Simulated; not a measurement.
# GaBSi (triplet): geometry optimisation

Where does this start of GaBSi (triplet) end when it is relaxed?

Program: an electronic-structure code, Gaussian basis. Level of theory: UKS PBE0/def2-TZVP. These are calculated values, not measurements.

### Step 1. Where the work starts

3 atoms, charge 0, spin multiplicity 3.

Atoms are counted from 1 here; the program's logs count them from 0.

Bond lengths: B1–Si2 1.847 Å, Si2–Ga3 2.195 Å. Angles: B1–Si2–Ga3 159.9°.

The start was built by rule and, where that kept it together, relaxed with GFN2-xTB. Sticks and bond lists go by distance. No spin-orbit coupling is included. 

### Step 2. Relaxation

File in.yaml:

```yaml
crystal:
  periodic: [false, false, false]
  atoms:
    - {symbol: B, position_ang: [-1.931300, -0.116667, 0.000000]}
    - {symbol: Si, position_ang: [-0.117800, 0.233333, 0.000000]}
    - {symbol: Ga, position_ang: [2.049100, -0.116667, 0.000000]}
basis:
  gaussian: {orbitals: def2-TZVP}
magnetization: {spin_polarized: true, initial_magnetization: 2}
hamiltonian: {xc: pbe0}
relax: {f_tol: 0.004, max_steps: 80}
```

The run is started by

```
$ dft run in.yaml --threads 1 --pin off --events-out ev --progress --plain --max-ram 2176MiB
```

Output:

```text
Functional definition: PBE0
  name "PBE0"
  cite "Adamo & Barone, J. Chem. Phys. 110, 6158 (1999) doi:10.1063/1.478522"
  cite "Perdew, Burke & Ernzerhof, Phys. Rev. Lett. 77, 3865 (1996) doi:10.1103/PhysRevLett.77.3865"
  parent pbe
  parameter a = 0.25
  parameter kappa = 0.804
  parameter beta = 0.06672455060314922
  exchange = (1 - a)*pbe_x(kappa = kappa, mu = beta*pi^2/3) + a*exact_x
  correlation = pbe_c(beta = beta)
850 factors; their error is unknown
mean field evaluation 1: about -60909.9803 eV, gradient 2.5e1 eV
mean field evaluation 2: about -60865.8975 eV, gradient 6.6e1 eV
mean field evaluation 4: about -60914.1721 eV, gradient 8.7e0 eV
mean field evaluation 8: about -60915.0034 eV, gradient 3.1e-1 eV
mean field evaluation 16: about -60915.2430 eV, gradient 1.2e-2 eV
mean field evaluation 32: about -60915.2430 eV, gradient 1.4e-5 eV
mean field -60915.24298570 eV, -2238.5938898898 hartree, gradient 5.9e-8 eV, S^2 2.103482; 5 other end points of the search recorded, 0 dependent functions left out
the calculation of the forces begins
reference -60915.24300993 eV, -2238.5938907803 hartree; 26, 24 occupied and 90, 92 virtual orbitals, 850 factors
relax step   1: F+E_penalty+E_count = -60915.24298570 eV  Δ(F+E_penalty+E_count) = +0.000e0 eV  max|allowed force component| = 3.030e0 eV/Å  Δτ_max = 0.0000 Å  (186 SCF iters, accepted)
these checks for a lower state are left out or cut short: starts, cluster_reference, orbital_swaps, neighbouring_geometries, increment
850 factors; their error is unknown
mean field evaluation 64: about -60915.6035 eV, gradient 2.7e-5 eV
mean field evaluation 96: about -60915.6158 eV, gradient 1.0e-6 eV
mean field -60915.61580476 eV, -2238.6075907374 hartree, gradient 5.7e-9 eV, S^2 2.103414; 1 other end points of the search recorded, 0 dependent functions left out
the calculation of the forces begins
reference -60915.61582943 eV, -2238.6075916442 hartree; 26, 24 occupied and 90, 92 virtual orbitals, 850 factors
relax step   2: F+E_penalty+E_count = -60915.61580476 eV  Δ(F+E_penalty+E_count) = -3.728e-1 eV  max|allowed force component| = 1.240e0 eV/Å  Δτ_max = 0.1076 Å  (272 SCF iters, accepted)
these checks for a lower state are left out or cut short: starts, cluster_reference, orbital_swaps, neighbouring_geometries, increment
850 factors; their error is unknown
mean field -60915.72051472 eV, -2238.6114387577 hartree, gradient 8.7e-6 eV, S^2 2.095353; 0 other end points of the search recorded, 0 dependent functions left out
the calculation of the forces begins
reference -60915.72053958 eV, -2238.6114396712 hartree; 26, 24 occupied and 90, 92 virtual orbitals, 850 factors
relax step   3: F+E_penalty+E_count = -60915.72051472 eV  Δ(F+E_penalty+E_count) = -1.047e-1 eV  max|allowed force component| = 4.704e-1 eV/Å  Δτ_max = 0.0894 Å  (63 SCF iters, accepted)
these checks for a lower state are left out or cut short: starts, cluster_reference, orbital_swaps, neighbouring_geometries, increment
850 factors; their error is unknown
mean field evaluation 128: about -60915.7921 eV, gradient 3.5e-6 eV
mean field -60915.79206949 eV, -2238.6140683471 hartree, gradient 1.7e-6 eV, S^2 2.072480; 0 other end points of the search recorded, 0 dependent functions left out
the calculation of the forces begins
reference -60915.79209448 eV, -2238.6140692652 hartree; 26, 24 occupied and 90, 92 virtual orbitals, 850 factors
relax step   4: F+E_penalty+E_count = -60915.79206949 eV  Δ(F+E_penalty+E_count) = -7.155e-2 eV  max|allowed force component| = 4.036e-1 eV/Å  Δτ_max = 0.1463 Å  (72 SCF iters, accepted)
these checks for a lower state are left out or cut short: starts, cluster_reference, orbital_swaps, neighbouring_geometries, increment
850 factors; their error is unknown
mean field -60915.88947307 eV, -2238.6176478625 hartree, gradient 6.5e-6 eV, S^2 2.044858; 0 other end points of the search recorded, 0 dependent functions left out
the calculation of the forces begins
reference -60915.88949802 eV, -2238.6176487794 hartree; 26, 24 occupied and 90, 92 virtual orbitals, 850 factors
relax step   5: F+E_penalty+E_count = -60915.88947307 eV  Δ(F+E_penalty+E_count) = -9.740e-2 eV  max|allowed force component| = 7.963e-1 eV/Å  Δτ_max = 0.1964 Å  (70 SCF iters, accepted)
these checks for a lower state are left out or cut short: starts, cluster_reference, orbital_swaps, neighbouring_geometries, increment
850 factors; their error is unknown
mean field -60915.93746477 eV, -2238.6194115249 hartree, gradient 1.3e-5 eV, S^2 2.040545; 0 other end points of the search recorded, 0 dependent functions left out
the calculation of the forces begins
reference -60915.93748975 eV, -2238.6194124427 hartree; 26, 24 occupied and 90, 92 virtual orbitals, 850 factors
relax step   6: F+E_penalty+E_count = -60915.93746477 eV  Δ(F+E_penalty+E_count) = -4.799e-2 eV  max|allowed force component| = 4.319e-1 eV/Å  Δτ_max = 0.0637 Å  (68 SCF iters, accepted)
these checks for a lower state are left out or cut short: starts, cluster_reference, orbital_swaps, neighbouring_geometries, increment
850 factors; their error is unknown
mean field evaluation 160: about -60915.8434 eV, gradient 4.3e-2 eV
mean field -60916.06696703 eV, -2238.6241706450 hartree, gradient 1.5e-5 eV, S^2 2.030205; 0 other end points of the search recorded, 0 dependent functions left out
the calculation of the forces begins
reference -60916.06699195 eV, -2238.6241715609 hartree; 26, 24 occupied and 90, 92 virtual orbitals, 850 factors
relax step   7: F+E_penalty+E_count = -60916.06696703 eV  Δ(F+E_penalty+E_count) = -1.295e-1 eV  max|allowed force component| = 5.676e-1 eV/Å  Δτ_max = 0.1923 Å  (68 SCF iters, accepted)
these checks for a lower state are left out or cut short: starts, cluster_reference, orbital_swaps, neighbouring_geometries, increment
850 factors; their error is unknown
mean field -60916.18486752 eV, -2238.6285034084 hartree, gradient 3.4e-6 eV, S^2 2.030060; 0 other end points of the search recorded, 0 dependent functions left out
the calculation of the forces begins
reference -60916.18489233 eV, -2238.6285043200 hartree; 26, 24 occupied and 90, 92 virtual orbitals, 850 factors
relax step   8: F+E_penalty+E_count = -60916.18486752 eV  Δ(F+E_penalty+E_count) = -1.179e-1 eV  max|allowed force component| = 4.443e-1 eV/Å  Δτ_max = 0.1951 Å  (70 SCF iters, accepted)
these checks for a lower state are left out or cut short: starts, cluster_reference, orbital_swaps, neighbouring_geometries, increment
850 factors; their error is unknown
mean field evaluation 192: about -60916.2814 eV, gradient 2.7e-5 eV
mean field -60916.28136851 eV, -2238.6320497541 hartree, gradient 7.9e-6 eV, S^2 2.047440; 0 other end points of the search recorded, 0 dependent functions left out
the calculation of the forces begins
reference -60916.28139311 eV, -2238.6320506584 hartree; 26, 24 occupied and 90, 92 virtual orbitals, 850 factors
relax step   9: F+E_penalty+E_count = -60916.28136851 eV  Δ(F+E_penalty+E_count) = -9.650e-2 eV  max|allowed force component| = 4.073e-1 eV/Å  Δτ_max = 0.1956 Å  (71 SCF iters, accepted)
these checks for a lower state are left out or cut short: starts, cluster_reference, orbital_swaps, neighbouring_geometries, increment
850 factors; their error is unknown
mean field evaluation 224: about -60916.4068 eV, gradient 6.3e-2 eV
mean field -60916.40683737 eV, -2238.6366606497 hartree, gradient 8.8e-7 eV, S^2 2.027024; 1 other end points of the search recorded, 0 dependent functions left out
the calculation of the forces begins
reference -60916.40686101 eV, -2238.6366615185 hartree; 26, 24 occupied and 90, 92 virtual orbitals, 850 factors
relax step  10: F+E_penalty+E_count = -60916.40683737 eV  Δ(F+E_penalty+E_count) = -1.255e-1 eV  max|allowed force component| = 1.504e0 eV/Å  Δτ_max = 0.1930 Å  (276 SCF iters, accepted)
these checks for a lower state are left out or cut short: starts, cluster_reference, orbital_swaps, neighbouring_geometries, increment
850 factors; their error is unknown
mean field evaluation 256: about -60916.6257 eV, gradient 1.7e-5 eV
mean field -60916.62565804 eV, -2238.6447021609 hartree, gradient 7.3e-6 eV, S^2 2.027872; 0 other end points of the search recorded, 0 dependent functions left out
the calculation of the forces begins
reference -60916.62568144 eV, -2238.6447030209 hartree; 26, 24 occupied and 90, 92 virtual orbitals, 850 factors
relax step  11: F+E_penalty+E_count = -60916.62565804 eV  Δ(F+E_penalty+E_count) = -2.188e-1 eV  max|allowed force component| = 1.172e0 eV/Å  Δτ_max = 0.0978 Å  (72 SCF iters, accepted)
these checks for a lower state are left out or cut short: starts, cluster_reference, orbital_swaps, neighbouring_geometries, increment
850 factors; their error is unknown
mean field -60916.81259937 eV, -2238.6515721283 hartree, gradient 1.8e-5 eV, S^2 2.027148; 0 other end points of the search recorded, 0 dependent functions left out
the calculation of the forces begins
reference -60916.81262236 eV, -2238.6515729732 hartree; 26, 24 occupied and 90, 92 virtual orbitals, 850 factors
relax step  12: F+E_penalty+E_count = -60916.81259937 eV  Δ(F+E_penalty+E_count) = -1.869e-1 eV  max|allowed force component| = 2.469e-1 eV/Å  Δτ_max = 0.1461 Å  (55 SCF iters, accepted)
these checks for a lower state are left out or cut short: starts, cluster_reference, orbital_swaps, neighbouring_geometries, increment
850 factors; their error is unknown
mean field -60916.82099271 eV, -2238.6518805778 hartree, gradient 2.0e-5 eV, S^2 2.026460; 0 other end points of the search recorded, 0 dependent functions left out
the calculation of the forces begins
reference -60916.82101571 eV, -2238.6518814230 hartree; 26, 24 occupied and 90, 92 virtual orbitals, 850 factors
relax step  13: F+E_penalty+E_count = -60916.82099271 eV  Δ(F+E_penalty+E_count) = -8.393e-3 eV  max|allowed force component| = 1.038e-1 eV/Å  Δτ_max = 0.0182 Å  (49 SCF iters, accepted)
these checks for a lower state are left out or cut short: starts, cluster_reference, orbital_swaps, neighbouring_geometries, increment
850 factors; their error is unknown
mean field evaluation 288: about -60916.8242 eV, gradient 2.1e-5 eV
mean field -60916.82416840 eV, -2238.6519972822 hartree, gradient 2.1e-5 eV, S^2 2.025253; 0 other end points of the search recorded, 0 dependent functions left out
the calculation of the forces begins
reference -60916.82419140 eV, -2238.6519981277 hartree; 26, 24 occupied and 90, 92 virtual orbitals, 850 factors
relax step  14: F+E_penalty+E_count = -60916.82416840 eV  Δ(F+E_penalty+E_count) = -3.176e-3 eV  max|allowed force component| = 3.632e-2 eV/Å  Δτ_max = 0.0236 Å  (73 SCF iters, accepted)
these checks for a lower state are left out or cut short: starts, cluster_reference, orbital_swaps, neighbouring_geometries, increment
850 factors; their error is unknown
mean field -60916.82423772 eV, -2238.6519998296 hartree, gradient 1.0e-5 eV, S^2 2.025235; 0 other end points of the search recorded, 0 dependent functions left out
the calculation of the forces begins
reference -60916.82426073 eV, -2238.6520006753 hartree; 26, 24 occupied and 90, 92 virtual orbitals, 850 factors
relax step  15: F+E_penalty+E_count = -60916.82423772 eV  Δ(F+E_penalty+E_count) = -6.932e-5 eV  max|allowed force component| = 9.943e-3 eV/Å  Δτ_max = 0.0032 Å  (70 SCF iters, accepted)
these checks for a lower state are left out or cut short: starts, cluster_reference, orbital_swaps, neighbouring_geometries, increment
850 factors; their error is unknown
mean field -60916.82424308 eV, -2238.6520000268 hartree, gradient 1.2e-5 eV, S^2 2.025220; 0 other end points of the search recorded, 0 dependent functions left out
the calculation of the forces begins
reference -60916.82426610 eV, -2238.6520008725 hartree; 26, 24 occupied and 90, 92 virtual orbitals, 850 factors
relax step  16: F+E_penalty+E_count = -60916.82424308 eV  Δ(F+E_penalty+E_count) = -5.367e-6 eV  max|allowed force component| = 7.833e-4 eV/Å  Δτ_max = 0.0006 Å  (42 SCF iters, accepted)
850 factors; their error is unknown
mean field evaluation 320: about -60916.8242 eV, gradient 2.3e-2 eV
mean field -60916.82424308 eV, -2238.6520000268 hartree, gradient 1.2e-5 eV, S^2 2.025220; 6 other end points of the search recorded, 0 dependent functions left out
the calculation of the forces begins
reference -60916.82426610 eV, -2238.6520008725 hartree; 26, 24 occupied and 90, 92 virtual orbitals, 850 factors
Total energy: -60916.82426610 eV, -2238.6520008725 hartree
Atom 0 at    -0.792543    -0.601516     0.000000 Å, force    -0.000783     0.000144     0.000000 eV/Å
Atom 1 at    -0.489359     1.216513    -0.000000 Å, force     0.000020    -0.000182     0.000000 eV/Å
Atom 2 at     1.281902    -0.614997     0.000000 Å, force     0.000763     0.000038    -0.000000 eV/Å
Dipole moment:     0.254457    -0.037439    -0.000000 e Å
```

Wall time 91 s (1 thread of AMD EPYC 9R45, shared host); peak memory 0.43 GiB.

The steps of the relaxation:

```csv
step,energy from step 1 (eV),largest force component (eV/Å)
1,0.0000,3.0303
2,-0.3728,1.2398
3,-0.4775,0.4704
4,-0.5491,0.4036
5,-0.6465,0.7963
6,-0.6945,0.4319
7,-0.8240,0.5676
8,-0.9419,0.4443
9,-1.0384,0.4073
10,-1.1639,1.5035
11,-1.3827,1.1718
12,-1.5696,0.2469
13,-1.5780,0.1038
14,-1.5812,0.0363
15,-1.5813,0.0099
16,-1.5813,0.0008
```

Bond lengths before and after, largest changes first:

```
   bond  before (Å)  after (Å)  change (Å)
 B1–Ga3       3.980      2.074      -1.906
Si2–Ga3       2.195      2.548      +0.353
 B1–Si2       1.847      1.843      -0.004
```

Mulliken charges at the end point, from the report:

```csv
atom,value (e)
B1,0.01
Si2,-0.12
Ga3,0.11
```

At the end: Bond lengths: B1–Si2 1.843 Å, B1–Ga3 2.074 Å, Si2–Ga3 2.548 Å. Angles: Si2–B1–Ga3 80.9°, B1–Si2–Ga3 53.5°, B1–Ga3–Si2 45.6°.

### Step 3. Outcome

| quantity | value |
| --- | --- |
| steps | 16 |
| energy gained | 1.581 eV |
| shift from the start (rms) | 1.076 Å |
| total energy | -60916.8243 eV |
| dipole moment | 1.24 D |
| ⟨S²⟩ | 2.025 |

By distance, B1–Ga3 formed. B1–Ga3 went from 3.980 to 2.074 Å. No vibrations were run, so this is a stationary point, not a proven minimum, and this spin need not be the ground state's.
